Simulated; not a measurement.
# NaBF4: a trial structure relaxed, part 3 of 3

Aim: relax NaBF4 from this start, structure reported for this formula (Cmcm, No. 63), and see where it ends.

DFT PBE, scalar-relativistic, plane waves, PAW. The steps go on from the part before.

## 4. Relaxing cell and atoms

File input.yaml:

```yaml
crystal:
  lattice:
    - [3.4759491226, -3.1742350148, 0.0]
    - [3.4759491226, 3.1742350148, 0.0]
    - [0.0, 0.0, 6.92175468]
  atoms:
    - { symbol: Na, position: [0.3446588361, 0.6553411639, 0.25] }
    - { symbol: Na, position: [0.6553411639, 0.3446588361, 0.75] }
    - { symbol: B, position: [0.8387493798, 0.1612506202, 0.25] }
    - { symbol: B, position: [0.1612506202, 0.8387493798, 0.75] }
    - { symbol: F, position: [0.7074456433, 0.2925543567, 0.0845587384] }
    - { symbol: F, position: [0.2925543567, 0.7074456433, 0.5845587384] }
    - { symbol: F, position: [0.2925543567, 0.7074456433, 0.9154412616] }
    - { symbol: F, position: [0.7074456433, 0.2925543567, 0.4154412616] }
    - { symbol: F, position: [0.133175003, 0.1971176647, 0.25] }
    - { symbol: F, position: [0.866824997, 0.8028823353, 0.75] }
    - { symbol: F, position: [0.1971176647, 0.133175003, 0.75] }
    - { symbol: F, position: [0.8028823353, 0.866824997, 0.25] }
basis:
  ecutwfc: 420
kpoints:
  mp_grid: { grid: [6, 6, 4] }
hamiltonian:
  xc: pbe
scf:
  occupations: { method: gaussian, width: 0.02 }
output:
  forces: true
  stress: true
  eigenvalues: true
relax:
  adjacent_minimum: "off"
  f_tol: 0.01
  max_steps: 80
  cell: { stress_tol: 0.05 }
```

Run with:

```console
$ dft run input.yaml --threads 1 --pin off --max-ram 2560MiB --backend cpu --events-out ev --progress --plain --runs-dir out
```

Log:

```text
Warning: RAYON_NUM_THREADS=1 ignored (pool sized by the plan → 1); use --threads N
Engine: dft, aarch64-unknown-linux-gnu
Pseudopotentials: kind: paw
Pseudopotential: Na, paw, valence charge 9, recommended cutoff 420 eV (normal), Na.paw
Pseudopotential: B, paw, valence charge 3, recommended cutoff 420 eV (normal), B.paw
Pseudopotential: F, paw, valence charge 7, recommended cutoff 420 eV (normal), F.paw
Functional definition: PBE
  parameter kappa = 0.804
  parameter beta = 0.06672455060314922
  exchange = pbe_x(kappa = kappa, mu = beta*pi^2/3)
  correlation = pbe_c(beta = beta)
Crystal: 12 atoms, lattice volume = 152.742 Å³
Basis set: ecut = 420 eV, 2983 PW (Γ), exchange–correlation on 64×64×96 points (8 copies of the dense FFT grid, shifted against one another)
Bands: 52, of which v1, the nominal top of the filled ones, is band 40 counted from 1 (39 counted from 0)
Symmetry: 8 space group operations
Space group: Cmcm (ITA 63), of the structure as read, at distance tolerance 5.3e-5 Å
k-points: 39 of 144
Non-local potential: Na, projectors of the file, l = 0: 3, l = 1: 2, l = 2: 1
Non-local potential: B, projectors of the file, l = 0: 2, l = 1: 2, l = 2: 1
Non-local potential: F, projectors of the file, l = 0: 2, l = 1: 2, l = 2: 1
PAW form: soft (Blöchl's): semilocal exchange-correlation on the pseudo side does not see the compensation charge
PAW one-centre angular grid: Na, 110 points (default); XC on 64 Gauss nodes
PAW one-centre angular grid: B, 110 points (default); XC on 64 Gauss nodes
PAW one-centre angular grid: F, 110 points (default); XC on 64 Gauss nodes
Initial density: superposition of atomic densities (neutral atoms: chi_scale 0, normalization atom), corrected by the library's trained network
Initial wavefunctions: pseudopotential atomic-orbital guess
Functional: x = pbe(κ = 0.804, μ = 0.2195149727645171), c = pbe(β = 0.06672455060314922)
SCF iter   1: F=—  HF=-9764.826259 eV  |F-HF|=—  |Δ(HF+E_count)|=         —  Δρ=1.09e-3  dr2=5.05e-4  ethr=1.77e-3  ⟨swp⟩=6.3  Hψ=8262  notcnv=0  defer=44
preconditioner: auto → Resta (q_TF=auto, 2.450 Å⁻¹)  ε∞=2.4  [insulator: Δε(μ)=7.800 eV  Ē_g=21.986 eV  σ=0.020 eV  W_gap=1.00  n_scr=36 (ndim 8)  ℏωp=26.2 eV  f_vac=0.231  D(μ)=0.00/eV (n_scr^D=0)  ε∞_Penn≈2.4]
SCF iter   2: F=—  HF=-9764.827279 eV  |F-HF|=—  |Δ(HF+E_count)|=   1.02e-3  Δρ=6.06e-4  dr2=1.66e-4  ethr=6.32e-7  ⟨swp⟩=2.9  Hψ=4267  notcnv=0  defer=227
SCF iter   3: F=—  HF=-9764.827713 eV  |F-HF|=—  |Δ(HF+E_count)|=   4.34e-4  Δρ=2.57e-4  dr2=6.07e-5  ethr=2.08e-7  ⟨swp⟩=2.0  Hψ=3288  notcnv=0  defer=227
SCF iter   4: F=—  HF=-9764.827805 eV  |F-HF|=—  |Δ(HF+E_count)|=   9.23e-5  Δρ=4.47e-5  dr2=3.16e-6  ethr=7.59e-8  ⟨swp⟩=2.0  Hψ=3073  notcnv=0  defer=227
SCF iter   5: F=—  HF=-9764.827806 eV  |F-HF|=—  |Δ(HF+E_count)|=   6.88e-7  Δρ=1.90e-5  dr2=4.66e-7  ethr=3.94e-9  ⟨swp⟩=2.1  Hψ=2718  notcnv=0  defer=227
SCF iter   6: F=—  HF=-9764.827806 eV  |F-HF|=—  |Δ(HF+E_count)|=   2.98e-7  Δρ=9.70e-6  dr2=1.12e-7  ethr=1.25e-10  ⟨swp⟩=12.0  Hψ=9344  notcnv=0
SCF iter   7: F=-9764.827806 eV  HF=-9764.827806 eV  |F-HF|=3.76e-9  |Δ(HF+E_count)|=   1.35e-8  Δρ=3.07e-6  dr2=1.06e-8  ethr=1.25e-10  ⟨swp⟩=4.5  Hψ=6497  notcnv=0
SCF 1 converged in 7 iterations: F = -9764.827806 eV  dr2 = 1.06e-8
relax step   1: F+E_penalty+E_count = -9764.82780630 eV  Δ(F+E_penalty+E_count) = +0.000e0 eV  max|allowed force component| = 1.584e-2 eV/Å  Δτ_max = 0.0000 Å  P = +0.140 GPa  Ω = 152.742 Å³  (7 SCF iters, dr2 threshold 1.00e-7 eV, accepted)
Crystal: 12 atoms, lattice volume = 153.183 Å³
Initial density: handed on by an earlier stage of this run
Initial wavefunctions: those handed on with the density
iter 1 solved again at ethr=2.45e-7 eV; its pass at ethr=3.10e-3 eV (dr2=1.96e-4 eV) is discarded
SCF iter   1: F=—  HF=-9764.826411 eV  |F-HF|=—  |Δ(HF+E_count)|=         —  Δρ=6.96e-4  dr2=1.98e-4  ethr=2.45e-7  ⟨swp⟩=2.1  Hψ=8278  notcnv=0
preconditioner: auto → Resta (q_TF=auto, 2.448 Å⁻¹)  ε∞=2.4  [insulator: Δε(μ)=7.794 eV  Ē_g=21.969 eV  σ=0.020 eV  W_gap=1.00  n_scr=36 (ndim 8)  ℏωp=26.2 eV  f_vac=0.236  D(μ)=0.00/eV (n_scr^D=0)  ε∞_Penn≈2.4]
SCF iter   2: F=—  HF=-9764.826386 eV  |F-HF|=—  |Δ(HF+E_count)|=   2.51e-5  Δρ=3.51e-4  dr2=5.54e-5  ethr=2.45e-7  ⟨swp⟩=2.0  Hψ=2262  notcnv=0
SCF iter   3: F=—  HF=-9764.826492 eV  |F-HF|=—  |Δ(HF+E_count)|=   1.06e-4  Δρ=8.33e-5  dr2=6.86e-6  ethr=6.93e-8  ⟨swp⟩=2.0  Hψ=3043  notcnv=0
SCF iter   4: F=—  HF=-9764.826490 eV  |F-HF|=—  |Δ(HF+E_count)|=   1.87e-6  Δρ=2.27e-5  dr2=5.93e-7  ethr=8.58e-9  ⟨swp⟩=2.0  Hψ=3346  notcnv=0
SCF iter   5: F=-9764.826490 eV  HF=-9764.826490 eV  |F-HF|=1.10e-8  |Δ(HF+E_count)|=   4.74e-8  Δρ=7.65e-6  dr2=6.05e-8  ethr=1.37e-10  ⟨swp⟩=7.1  Hψ=8606  notcnv=0
SCF 2 converged in 5 iterations: F = -9764.826490 eV  dr2 = 6.05e-8
relax step   2: F+E_penalty+E_count = -9764.82648974 eV  Δ(F+E_penalty+E_count) = +1.317e-3 eV  max|allowed force component| = 1.189e-2 eV/Å  Δτ_max = 0.0034 Å  P = +0.062 GPa  Ω = 153.183 Å³  energy of the carried Pulay correction = -1.695e-3 eV  (5 SCF iters, dr2 threshold 1.10e-7 eV, accepted)
Crystal: 12 atoms, lattice volume = 153.566 Å³
Basis set: ecut = 420 eV, 2991 PW (Γ), exchange–correlation on 64×64×96 points (8 copies of the dense FFT grid, shifted against one another)
iter 1 solved again at ethr=1.96e-7 eV; its pass at ethr=3.10e-3 eV (dr2=1.57e-4 eV) is discarded
SCF iter   1: F=—  HF=-9764.825118 eV  |F-HF|=—  |Δ(HF+E_count)|=         —  Δρ=5.18e-4  dr2=1.58e-4  ethr=1.96e-7  ⟨swp⟩=2.6  Hψ=8142  notcnv=0
preconditioner: auto → Resta (q_TF=auto, 2.447 Å⁻¹)  ε∞=2.4  [insulator: Δε(μ)=7.782 eV  Ē_g=21.957 eV  σ=0.020 eV  W_gap=1.00  n_scr=36 (ndim 8)  ℏωp=26.1 eV  f_vac=0.238  D(μ)=0.00/eV (n_scr^D=0)  ε∞_Penn≈2.4]
SCF iter   2: F=—  HF=-9764.825085 eV  |F-HF|=—  |Δ(HF+E_count)|=   3.34e-5  Δρ=2.62e-4  dr2=4.43e-5  ethr=1.96e-7  ⟨swp⟩=2.0  Hψ=2262  notcnv=0
SCF iter   3: F=—  HF=-9764.825219 eV  |F-HF|=—  |Δ(HF+E_count)|=   1.34e-4  Δρ=6.96e-5  dr2=5.17e-6  ethr=5.53e-8  ⟨swp⟩=2.0  Hψ=3131  notcnv=0
SCF iter   4: F=—  HF=-9764.825219 eV  |F-HF|=—  |Δ(HF+E_count)|=   5.64e-7  Δρ=2.02e-5  dr2=4.71e-7  ethr=6.46e-9  ⟨swp⟩=2.0  Hψ=3377  notcnv=0
SCF iter   5: F=—  HF=-9764.825219 eV  |F-HF|=—  |Δ(HF+E_count)|=   2.98e-8  Δρ=6.69e-6  dr2=4.81e-8  ethr=5.89e-10  ⟨swp⟩=2.0  Hψ=2919  notcnv=0
SCF iter   6: F=-9764.825219 eV  HF=-9764.825219 eV  |F-HF|=2.44e-10  |Δ(HF+E_count)|=   1.58e-8  Δρ=1.42e-6  dr2=2.08e-9  ethr=4.30e-11  ⟨swp⟩=7.0  Hψ=7887  notcnv=0
SCF 3 converged in 6 iterations: F = -9764.825219 eV  dr2 = 2.08e-9
relax step   3: F+E_penalty+E_count = -9764.82521912 eV  Δ(F+E_penalty+E_count) = +1.271e-3 eV  max|allowed force component| = 5.581e-3 eV/Å  Δτ_max = 0.0029 Å  P = -0.006 GPa  Ω = 153.566 Å³  energy of the carried Pulay correction = -3.160e-3 eV  (6 SCF iters, dr2 threshold 3.44e-8 eV, accepted)
[... 9 lines left out ...]
relax step   4: F+E_penalty+E_count = -9764.82883662 eV  Δ(F+E_penalty+E_count) = -3.617e-3 eV  max|allowed force component| = 5.477e-3 eV/Å  Δτ_max = 0.0000 Å  P = +0.040 GPa  Ω = 153.566 Å³  stress off target by 8.11e-2 GPa  SCF on the basis re-selected at this cell (its energy is not comparable with the rows above)  (5 SCF iters)
[... 11 lines left out ...]
relax step   5: F+E_penalty+E_count = -9764.82786656 eV  Δ(F+E_penalty+E_count) = +9.701e-4 eV  max|allowed force component| = 9.413e-2 eV/Å  Δτ_max = 0.0028 Å  P = -0.201 GPa  Ω = 153.662 Å³  energy of the carried Pulay correction = -3.787e-4 eV  (6 SCF iters, dr2 threshold 1.65e-8 eV, rejected (line search))
[... 11 lines left out ...]
relax step   6: F+E_penalty+E_count = -9764.82858937 eV  Δ(F+E_penalty+E_count) = +2.472e-4 eV  max|allowed force component| = 1.839e-3 eV/Å  Δτ_max = 0.0005 Å  P = +0.026 GPa  Ω = 153.640 Å³  energy of the carried Pulay correction = -2.877e-4 eV  (7 SCF iters, accepted)
[... 10 lines left out ...]
relax step   7: F+E_penalty+E_count = -9764.82799929 eV  Δ(F+E_penalty+E_count) = +5.901e-4 eV  max|allowed force component| = 1.125e-3 eV/Å  Δτ_max = 0.0015 Å  P = -0.005 GPa  Ω = 153.804 Å³  energy of the carried Pulay correction = -9.366e-4 eV  (5 SCF iters, dr2 threshold 9.82e-9 eV, accepted)
iter 1 solved again at ethr=3.04e-8 eV; its pass at ethr=3.10e-3 eV (dr2=2.44e-5 eV) is discarded
SCF iter   1: F=—  HF=-9764.828310 eV  |F-HF|=—  |Δ(HF+E_count)|=         —  Δρ=8.60e-5  dr2=3.28e-7  ethr=3.04e-8  ⟨swp⟩=4.0  Hψ=14551  notcnv=0  defer=1
preconditioner: auto → Resta (q_TF=auto, 2.447 Å⁻¹)  ε∞=2.4  [insulator: Δε(μ)=7.773 eV  Ē_g=21.951 eV  σ=0.020 eV  W_gap=1.00  n_scr=36 (ndim 8)  ℏωp=26.1 eV  f_vac=0.238  D(μ)=0.00/eV (n_scr^D=0)  ε∞_Penn≈2.4]
SCF iter   2: F=—  HF=-9764.828809 eV  |F-HF|=—  |Δ(HF+E_count)|=   5.00e-4  Δρ=4.32e-5  dr2=8.36e-8  ethr=4.10e-10  ⟨swp⟩=2.1  Hψ=3619  notcnv=0  defer=1
SCF iter   3: F=—  HF=-9764.828913 eV  |F-HF|=—  |Δ(HF+E_count)|=   1.04e-4  Δρ=7.97e-6  dr2=7.28e-9  ethr=1.04e-10  ⟨swp⟩=2.1  Hψ=3262  notcnv=0  defer=1
SCF iter   4: F=—  HF=-9764.828916 eV  |F-HF|=—  |Δ(HF+E_count)|=   3.19e-6  Δρ=7.27e-7  dr2=3.36e-10  ethr=9.10e-12  ⟨swp⟩=2.0  Hψ=3518  notcnv=0  defer=1
SCF iter   5: F=-9764.828916 eV  HF=-9764.828916 eV  |F-HF|=6.66e-10  |Δ(HF+E_count)|=  2.02e-10  Δρ=3.69e-7  dr2=8.63e-11  ethr=1.00e-12  ⟨swp⟩=5.3  Hψ=6877  notcnv=0
SCF 8 converged in 5 iterations: F = -9764.828916 eV  dr2 = 8.63e-11
relax step   8: F+E_penalty+E_count = -9764.82891646 eV  Δ(F+E_penalty+E_count) = -9.172e-4 eV  max|allowed force component| = 1.152e-3 eV/Å  Δτ_max = 0.0000 Å  P = +0.002 GPa  Ω = 153.804 Å³  stress off target by 1.92e-2 GPa  SCF on the basis re-selected at this cell (its energy is not comparable with the rows above)  (5 SCF iters)
basis re-selected at this cell: Δ(F+E_penalty+E_count) = -9.172e-4 eV, ΔP = +0.006 GPa vs the last step (what re-selecting the basis moved, of the pressure what is left beyond the Pulay correction that the steps carried, after the strain that the cell walked since its last selection, with what the two solves' SCF thresholds leave and, on support functions, any second-order correction that the steps lacked; it is no measure of the basis error at this ecutwfc). This SCF's stress stands 1.92e-2 GPa from its target on what of the cell is left free (relax.cell.stress_tol is 5.00e-2 GPa) and its largest allowed force component is 1.15e-3 eV/Å (relax.f_tol is 1.00e-2 eV/Å): within both
SCF converged after 5 iterations
Free energy (F): -9764.828916 eV
Harris-Foulkes:  -9764.828916 eV  (|F-HF|=6.66e-10)
Internal energy: -9764.828916 eV  (E = F + TS)
E sigma→0 (E₀):  -9764.828916 eV
Fermi energy:    2.641390 eV
--- Per-component energies (eV) ---
  E_band       = -948.926072
  E_kinetic    = 1995.670465
  E_local      = -8064.315924  (includes V_loc(G=0)·N_el)
  E_nonlocal   = 839.046213
  E_hartree    = 2945.154964
  E_xc         = -779.546702
  E_vxc        = -993.214149  (∫ρ·V_xc dr)
  E_paw        = -2289.996438  (= ΣΔE_a)
  E_vpaw       = -616.439519  (= ΣTr[D̂ρ^β])
  E_aug_tail   = 0.016907  (compensation charges beyond the density's cutoff)
  E_ewald      = -4410.858401
  E_smearing   = -0.000000  (= −TS)
  E_closure    = 0.000000  (closes the sum)
  Σ components = -9764.828916   (vs F -9764.828916, Δ=0.00e0)
--- Forces (eV/Å), atoms counted from 1 ---
  atom   1  Na     0.00000000     0.00053154     0.00000000
  atom   2  Na     0.00000000    -0.00053154     0.00000000
  atom   3  B      0.00000000    -0.00115243     0.00000000
  atom   4  B      0.00000000     0.00115243     0.00000000
  atom   5  F      0.00000000     0.00017611     0.00006385
  atom   6  F     -0.00000000    -0.00017611     0.00006385
  atom   7  F     -0.00000000    -0.00017611    -0.00006385
  atom   8  F      0.00000000     0.00017611    -0.00006385
  atom   9  F     -0.00049538     0.00006693     0.00000000
  atom  10  F      0.00049538    -0.00006693     0.00000000
  atom  11  F     -0.00049538    -0.00006693     0.00000000
  atom  12  F      0.00049538     0.00006693     0.00000000
  max |Σ_I F_I| component: 2.44e-19 eV/Å
--- Stress (GPa, compression-positive) ---
        0.010650       0.000000       0.000000
        0.000000      -0.019152       0.000000
        0.000000       0.000000       0.013126
  P = ⅓ Tr σ = 0.0015 GPa (0.015 kbar)
--- Band table (eV; the first three rows and the last of 39) ---
  k-point 0: bands = ["-48.2992", "-48.2988", "-23.2311", "-23.1420", "-21.8293", "-21.7728", "-21.7583", "-21.7224", "-21.7155", "-21.7038", "-20.2136", "-20.2013", "-20.2003", "-20.1997", "-20.1815", "-20.1466", "-6.9386", "-6.5972", "-5.4533", "-5.4531", "-5.4327", "-5.3853", "-5.3194", "-4.9528", "-3.0246", "-2.8307", "-2.7607", "-2.6016", "-2.5782", "-2.4540", "-2.2504", "-2.0554", "-2.0448", "-2.0279", "-1.6780", "-1.6513", "-1.6462", "-1.5575", "-1.4665", "-1.4654", "6.5277", "9.6506", "10.2295", "12.4992", "12.6943", "13.1260", "13.1342", "13.5082", "13.9201", "14.0157", "14.2494", "14.3300"]
  k-point 1: bands = ["-48.2991", "-48.2989", "-23.2217", "-23.1592", "-21.8055", "-21.7690", "-21.7680", "-21.7197", "-21.7138", "-21.7065", "-20.2161", "-20.2037", "-20.2011", "-20.2004", "-20.1791", "-20.1565", "-6.8862", "-6.6444", "-5.4458", "-5.4433", "-5.4261", "-5.3956", "-5.2682", "-5.0164", "-2.9952", "-2.8520", "-2.6749", "-2.6006", "-2.5855", "-2.4141", "-2.2205", "-2.1555", "-2.0988", "-2.0802", "-1.6537", "-1.6349", "-1.6300", "-1.5630", "-1.4872", "-1.4851", "6.8197", "8.6732", "11.2856", "12.6980", "12.8031", "13.1187", "13.1738", "13.5564", "13.8914", "13.9795", "14.0215", "14.1515"]
  k-point 2: bands = ["-48.2990", "-48.2990", "-23.1943", "-23.1943", "-21.7824", "-21.7824", "-21.7361", "-21.7361", "-21.7131", "-21.7131", "-20.2133", "-20.2133", "-20.2008", "-20.2008", "-20.1714", "-20.1714", "-6.7628", "-6.7628", "-5.4259", "-5.4259", "-5.4197", "-5.4197", "-5.1517", "-5.1517", "-2.9210", "-2.9210", "-2.5961", "-2.5961", "-2.4576", "-2.4576", "-2.2410", "-2.2410", "-2.1481", "-2.1481", "-1.6168", "-1.6168", "-1.5914", "-1.5914", "-1.5138", "-1.5138", "7.6003", "7.6003", "12.6842", "12.6842", "13.1107", "13.1107", "13.1798", "13.1798", "13.2513", "13.2513", "14.1277", "14.1277"]
  k-point 38: bands = ["-48.2989", "-48.2989", "-23.1077", "-23.1077", "-21.8731", "-21.8731", "-21.7730", "-21.7730", "-21.7344", "-21.7344", "-20.2051", "-20.2051", "-20.1774", "-20.1774", "-20.1637", "-20.1637", "-6.7246", "-6.7246", "-5.3384", "-5.3384", "-5.1438", "-5.1438", "-4.8313", "-4.8313", "-3.2064", "-3.2064", "-3.0485", "-3.0485", "-2.7033", "-2.7033", "-2.5426", "-2.5426", "-2.3023", "-2.3023", "-1.4718", "-1.4718", "-1.4060", "-1.4060", "-1.2570", "-1.2570", "10.3116", "10.3116", "10.5656", "10.5656", "11.1269", "11.1269", "11.4263", "11.4263", "13.1230", "13.1230", "13.8082", "13.8082"]
--- Relaxed structure (6 steps of the walk, 5 accepted, 2 SCFs on fresh bases) ---
  F+E_penalty+E_count = -9764.82891646 eV   max|allowed force component| = 1.152e-3 eV/Å   (the final SCF, on the basis selected at the relaxed cell)
  cell:  # Å, volume = 153.8044 Å³
    - [3.4836023860208716, -3.1746261788338015, 0.0]
    - [3.4836023860208716, 3.1746261788338015, 0.0]
    - [0.0, 0.0, 6.953727403578959]
  atoms:
    - { symbol: Na, position: [0.3440084975600272, 0.6559915024399727, 0.25] }
    - { symbol: Na, position: [0.6559915024399727, 0.3440084975600272, 0.75] }
    - { symbol: B, position: [0.8380381755867301, 0.16196182441326984, 0.25] }
    - { symbol: B, position: [0.16196182441326984, 0.8380381755867301, 0.75] }
    - { symbol: F, position: [0.7067330695264595, 0.2932669304735407, 0.08534661728615382] }
    - { symbol: F, position: [0.2932669304735407, 0.7067330695264595, 0.585346617286154] }
    - { symbol: F, position: [0.2932669304735407, 0.7067330695264595, 0.9146533827138459] }
    - { symbol: F, position: [0.7067330695264595, 0.2932669304735407, 0.4146533827138462] }
    - { symbol: F, position: [0.1321898177395057, 0.19735421271751344, 0.25] }
    - { symbol: F, position: [0.8678101822604943, 0.8026457872824865, 0.75] }
    - { symbol: F, position: [0.19735421271751344, 0.1321898177395057, 0.75] }
    - { symbol: F, position: [0.8026457872824865, 0.8678101822604943, 0.25] }
```

It took 3.9 min on 1 thread of Arm Neoverse N1, shared host; peak memory 0.52 GiB.

Relaxation path:

```csv
step,energy from step 1 (eV/cell),largest force component (eV/Å),pressure (GPa),volume (Å³)
1,0.0000,0.0158,0.14,152.74
2,0.0013,0.0119,0.06,153.18
3,0.0026,0.0056,-0.01,153.57
4,-0.0010,0.0055,0.04,153.57
5,-0.0001,0.0941,-0.20,153.66
6,-0.0008,0.0018,0.03,153.64
7,-0.0002,0.0011,0.00,153.80
8,-0.0011,0.0012,0.00,153.80
```

Step 1 is the start. Steps 4, 8 each repeat the geometry before them on a plane-wave basis chosen anew, so the energy can jump there without any move. Step 5 was tried and not accepted.

Lengths and angles in the start's conventional setting:

|  | before | after | change |
| --- | --- | --- | --- |
| a (Å) | 6.952 | 6.967 | +0.2 % |
| b (Å) | 6.348 | 6.349 | 0.0 % |
| c (Å) | 6.922 | 6.954 | +0.5 % |
| volume (Å³/atom) | 12.73 | 12.82 | +0.7 % |
| shortest distance (Å) | 1.411 | 1.412 | 0.0 % |
| space group (0.01 Å) | Cmcm | Cmcm | same |

The run keeps the 8 symmetry operations of the start, so it could not have lowered the symmetry.

## 5. Variant: chi_scale 0.3, scf.algorithm density_mixing

File input.yaml:

```yaml
crystal:
  lattice:
    - [3.483602386, -3.1746261788, 0.0]
    - [3.483602386, 3.1746261788, 0.0]
    - [0.0, 0.0, 6.9537274036]
  atoms:
    - { symbol: Na, position: [0.3440084976, 0.6559915024, 0.25] }
    - { symbol: Na, position: [0.6559915024, 0.3440084976, 0.75] }
    - { symbol: B, position: [0.8380381756, 0.1619618244, 0.25] }
    - { symbol: B, position: [0.1619618244, 0.8380381756, 0.75] }
    - { symbol: F, position: [0.7067330695, 0.2932669305, 0.0853466173] }
    - { symbol: F, position: [0.2932669305, 0.7067330695, 0.5853466173] }
    - { symbol: F, position: [0.2932669305, 0.7067330695, 0.9146533827] }
    - { symbol: F, position: [0.7067330695, 0.2932669305, 0.4146533827] }
    - { symbol: F, position: [0.1321898177, 0.1973542127, 0.25] }
    - { symbol: F, position: [0.8678101823, 0.8026457873, 0.75] }
    - { symbol: F, position: [0.1973542127, 0.1321898177, 0.75] }
    - { symbol: F, position: [0.8026457873, 0.8678101823, 0.25] }
basis:
  ecutwfc: 420
kpoints:
  mp_grid: { grid: [6, 6, 4] }
hamiltonian:
  xc: pbe
scf:
  occupations: { method: gaussian, width: 0.02 }
  initial_density: { chi_scale: 0.3 }
  algorithm: density_mixing
output:
  forces: true
  eigenvalues: true
  stress: true
```

Run with:

```console
$ dft run input.yaml --threads 1 --pin off --max-ram 2560MiB --backend cpu --events-out ev --progress --plain --runs-dir out
```

Log (excerpt; [...] marks lines left out):

```text
Warning: RAYON_NUM_THREADS=1 ignored (pool sized by the plan → 1); use --threads N
[...]
Pseudopotentials: kind: paw
Pseudopotential: Na, paw, valence charge 9, recommended cutoff 420 eV (normal), Na.paw
Pseudopotential: B, paw, valence charge 3, recommended cutoff 420 eV (normal), B.paw
Pseudopotential: F, paw, valence charge 7, recommended cutoff 420 eV (normal), F.paw
Functional definition: PBE
[...]
Crystal: 12 atoms, lattice volume = 153.804 Å³
[...]
  atom   5  F     -0.00000000     0.00018770     0.00007470
  atom   6  F      0.00000000    -0.00018770     0.00007470
  atom   7  F      0.00000000    -0.00018770    -0.00007470
  atom   8  F     -0.00000000     0.00018770    -0.00007470
[...]
--- Stress (GPa, compression-positive) ---
        0.010590       0.000000       0.000000
        0.000000      -0.019230       0.000000
        0.000000       0.000000       0.013061
  P = ⅓ Tr σ = 0.0015 GPa (0.015 kbar)
--- Band table (eV; the first three rows and the last of 39) ---
[...]
```

Wall time 44 s (1 thread of Arm Neoverse N1, shared host); peak memory 0.48 GiB.

| run | ending | energy change | pressure (GPa) | gap (eV) | force (eV/Å) | cycles | time |
| --- | --- | --- | --- | --- | --- | --- | --- |
| step 4 | converged | 0 | 0.0 | 7.77 | 0.00 | - | 3.9 min |
| variant | converged | 0.0 meV/atom | 0.0 | 7.77 | 0.00 | 10 | 44 s |

Same state: the changed start and solver leaves the energy within 0.5 meV/atom.

## 6. Results

What follows sums up all 3 parts. Changes of volume or cell count from the first structure of part 1.

Formation energies count from the elements, computed with the same settings in runs not shown here.

| quantity | value |
| --- | --- |
| cell (conventional) | a = 6.967 Å, b = 6.349 Å, c = 6.954 Å, α = 90.00°, β = 90.00°, γ = 90.00° |
| space group | Cmcm (No. 63) |
| volume | 12.82 Å³/atom |
| gap on the mesh | 7.77 eV |
| formation energy from the elements | -2.952 eV/atom |

What this shows: The space group stayed Cmcm, and from the first guess the volume went from 12.11 to 12.82 Å³/atom. With -2.95 eV/atom it lies under the elements, which doesn't yet make it stable against other compounds of them.

The gaps are Kohn-Sham values of a semilocal functional, not quasiparticle or optical gaps. Such gaps usually fall short of the measured ones.
